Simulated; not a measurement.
**HfHCl2 (doublet): relaxing a cheap start**

Where does this start of HfHCl2 (doublet) end when it is relaxed?

The runs use an electronic-structure code, Gaussian basis; UKS PBE0/def2-TZVP.

## (1) Where the work starts

4 atoms, charge 0, spin multiplicity 2.

Atoms are counted from 1 here; the program's logs count them from 0.

Bond lengths: Hf1–Cl2 2.237 Å, Hf1–Cl3 2.237 Å, Hf1–H4 1.718 Å. Angles: Cl2–Hf1–Cl3 104.1°, Cl2–Hf1–H4 128.0°, Cl3–Hf1–H4 128.0°.

Geometry (Å):

```xyz
4

Hf   -0.1891   -0.3313   -0.0327
Cl    2.0222   -0.0146    0.0884
Cl   -1.0409    1.7341    0.0812
H    -1.0374   -1.8180   -0.1793
```

The start was built by rule and, where that kept it together, relaxed with GFN2-xTB. Sticks and bond lists go by distance. No spin-orbit coupling is included. Elements past krypton take def2 core potentials.

## (2) The run

Contents of in.yaml:

```yaml
crystal:
  periodic: [false, false, false]
  atoms:
    - {symbol: Hf, position_ang: [-0.189051, -0.331290, -0.032682]}
    - {symbol: Cl, position_ang: [2.022211, -0.014555, 0.088441]}
    - {symbol: Cl, position_ang: [-1.040931, 1.734139, 0.081197]}
    - {symbol: H, position_ang: [-1.037430, -1.817983, -0.179345]}
basis:
  gaussian: {orbitals: def2-TZVP}
magnetization: {spin_polarized: true, initial_magnetization: 1}
hamiltonian: {xc: pbe0}
relax: {f_tol: 0.004, max_steps: 80}
```

Started as:

```console
$ dft run in.yaml --threads 1 --pin off --events-out ev --progress --plain --max-ram 2176MiB
```

Standard output:

```text
Functional definition: PBE0
  name "PBE0"
  cite "Adamo & Barone, J. Chem. Phys. 110, 6158 (1999) doi:10.1063/1.478522"
  cite "Perdew, Burke & Ernzerhof, Phys. Rev. Lett. 77, 3865 (1996) doi:10.1103/PhysRevLett.77.3865"
  parent pbe
  parameter a = 0.25
  parameter kappa = 0.804
  parameter beta = 0.06672455060314922
  exchange = (1 - a)*pbe_x(kappa = kappa, mu = beta*pi^2/3) + a*exact_x
  correlation = pbe_c(beta = beta)
973 factors; their error is unknown
mean field evaluation 1: about -26361.6785 eV, gradient 1.4e1 eV
mean field evaluation 2: about -26361.9830 eV, gradient 1.3e1 eV
mean field evaluation 4: about -26362.7176 eV, gradient 1.1e0 eV
mean field evaluation 8: about -26362.7285 eV, gradient 2.6e-2 eV
mean field evaluation 16: about -26362.8097 eV, gradient 5.0e-5 eV
mean field -26362.80970922 eV, -968.8153874596 hartree, gradient 5.0e-5 eV, S^2 0.752161; 2 other end points of the search recorded, 0 dependent functions left out
the calculation of the forces begins
reference -26362.80974725 eV, -968.8153888573 hartree; 24, 23 occupied and 96, 97 virtual orbitals, 973 factors
relax step   1: F+E_penalty+E_count = -26362.80970922 eV  Δ(F+E_penalty+E_count) = +0.000e0 eV  max|allowed force component| = 1.947e0 eV/Å  Δτ_max = 0.0000 Å  (46 SCF iters, accepted)
these checks for a lower state are left out or cut short: starts, cluster_reference, orbital_swaps, neighbouring_geometries, increment
973 factors; their error is unknown
mean field evaluation 32: about -26363.1904 eV, gradient 2.5e-5 eV
mean field -26363.19035748 eV, -968.8293760252 hartree, gradient 2.5e-5 eV, S^2 0.752273; 0 other end points of the search recorded, 0 dependent functions left out
the calculation of the forces begins
reference -26363.19039288 eV, -968.8293773260 hartree; 24, 23 occupied and 96, 97 virtual orbitals, 973 factors
relax step   2: F+E_penalty+E_count = -26363.19035748 eV  Δ(F+E_penalty+E_count) = -3.806e-1 eV  max|allowed force component| = 7.255e-1 eV/Å  Δτ_max = 0.1948 Å  (42 SCF iters, accepted)
these checks for a lower state are left out or cut short: starts, cluster_reference, orbital_swaps, neighbouring_geometries, increment
973 factors; their error is unknown
mean field -26363.27621514 eV, -968.8325312359 hartree, gradient 4.0e-5 eV, S^2 0.752199; 0 other end points of the search recorded, 0 dependent functions left out
the calculation of the forces begins
reference -26363.27625138 eV, -968.8325325678 hartree; 24, 23 occupied and 96, 97 virtual orbitals, 973 factors
relax step   3: F+E_penalty+E_count = -26363.27621514 eV  Δ(F+E_penalty+E_count) = -8.586e-2 eV  max|allowed force component| = 5.064e-1 eV/Å  Δτ_max = 0.1766 Å  (42 SCF iters, accepted)
these checks for a lower state are left out or cut short: starts, cluster_reference, orbital_swaps, neighbouring_geometries, increment
973 factors; their error is unknown
mean field -26363.29181922 eV, -968.8331046755 hartree, gradient 1.5e-5 eV, S^2 0.752199; 0 other end points of the search recorded, 0 dependent functions left out
the calculation of the forces begins
reference -26363.29185528 eV, -968.8331060003 hartree; 24, 23 occupied and 96, 97 virtual orbitals, 973 factors
relax step   4: F+E_penalty+E_count = -26363.29181922 eV  Δ(F+E_penalty+E_count) = -1.560e-2 eV  max|allowed force component| = 4.790e-3 eV/Å  Δτ_max = 0.0644 Å  (42 SCF iters, accepted)
these checks for a lower state are left out or cut short: starts, cluster_reference, orbital_swaps, neighbouring_geometries, increment
973 factors; their error is unknown
mean field -26363.29185532 eV, -968.8331060018 hartree, gradient 1.4e-5 eV, S^2 0.752198; 0 other end points of the search recorded, 0 dependent functions left out
the calculation of the forces begins
reference -26363.29189137 eV, -968.8331073269 hartree; 24, 23 occupied and 96, 97 virtual orbitals, 973 factors
relax step   5: F+E_penalty+E_count = -26363.29185532 eV  Δ(F+E_penalty+E_count) = -3.609e-5 eV  max|allowed force component| = 1.739e-3 eV/Å  Δτ_max = 0.0043 Å  (39 SCF iters, accepted)
973 factors; their error is unknown
mean field evaluation 64: about -26363.2919 eV, gradient 1.4e-5 eV
mean field -26363.29185532 eV, -968.8331060018 hartree, gradient 1.4e-5 eV, S^2 0.752198; 3 other end points of the search recorded, 0 dependent functions left out
the calculation of the forces begins
reference -26363.29189137 eV, -968.8331073269 hartree; 24, 23 occupied and 96, 97 virtual orbitals, 973 factors
Total energy: -26363.29189137 eV, -968.8331073269 hartree
Atom 0 at    -0.087208    -0.152820    -0.015076 Å, force    -0.000800    -0.001401    -0.000138 eV/Å
Atom 1 at     2.237318    -0.298130     0.077150 Å, force     0.000717    -0.000633    -0.000015 eV/Å
Atom 2 at    -1.394441     1.775177     0.068561 Å, force    -0.000909     0.000295    -0.000019 eV/Å
Atom 3 at    -1.000870    -1.753915    -0.173025 Å, force     0.000992     0.001739     0.000172 eV/Å
Dipole moment:    -0.020148    -0.035307    -0.003483 e Å
```

Run time: 46 s. Hardware: 1 thread of Arm Neoverse V2, shared host; peak memory 0.31 GiB.

The steps of the relaxation:

| step | energy from step 1 (eV) | largest force component (eV/Å) |
| --- | --- | --- |
| 1 | 0.0000 | 1.9466 |
| 2 | -0.3806 | 0.7255 |
| 3 | -0.4665 | 0.5064 |
| 4 | -0.4821 | 0.0048 |
| 5 | -0.4821 | 0.0017 |

Distances of close pairs at the start and the end, largest changes first:

| bond | before (Å) | after (Å) | change (Å) |
| --- | --- | --- | --- |
| Hf1–H4 | 1.718 | 1.850 | +0.132 |
| Hf1–Cl2 | 2.237 | 2.331 | +0.094 |
| Hf1–Cl3 | 2.237 | 2.331 | +0.094 |

Mulliken charges at the end point, from the report:

| atom | value (e) |
| --- | --- |
| Hf1 | 0.86 |
| Cl2 | -0.35 |
| Cl3 | -0.35 |
| H4 | -0.16 |

At the end: Bond lengths: Hf1–Cl2 2.331 Å, Hf1–Cl3 2.331 Å, Hf1–H4 1.850 Å. Angles: Cl2–Hf1–Cl3 127.5°, Cl2–Hf1–H4 116.2°, Cl3–Hf1–H4 116.2°.

## (3) Results

| quantity | value |
| --- | --- |
| steps | 5 |
| energy gained | 0.482 eV |
| shift from the start (rms) | 0.275 Å |
| total energy | -26363.2919 eV |
| dipole moment | 0.20 D |
| ⟨S²⟩ | 0.752 |

The bonds of the start are those of the end. Hf1–H4 went from 1.718 to 1.850 Å. No vibrations were run, so this is a stationary point, not a proven minimum, and this spin need not be the ground state's.
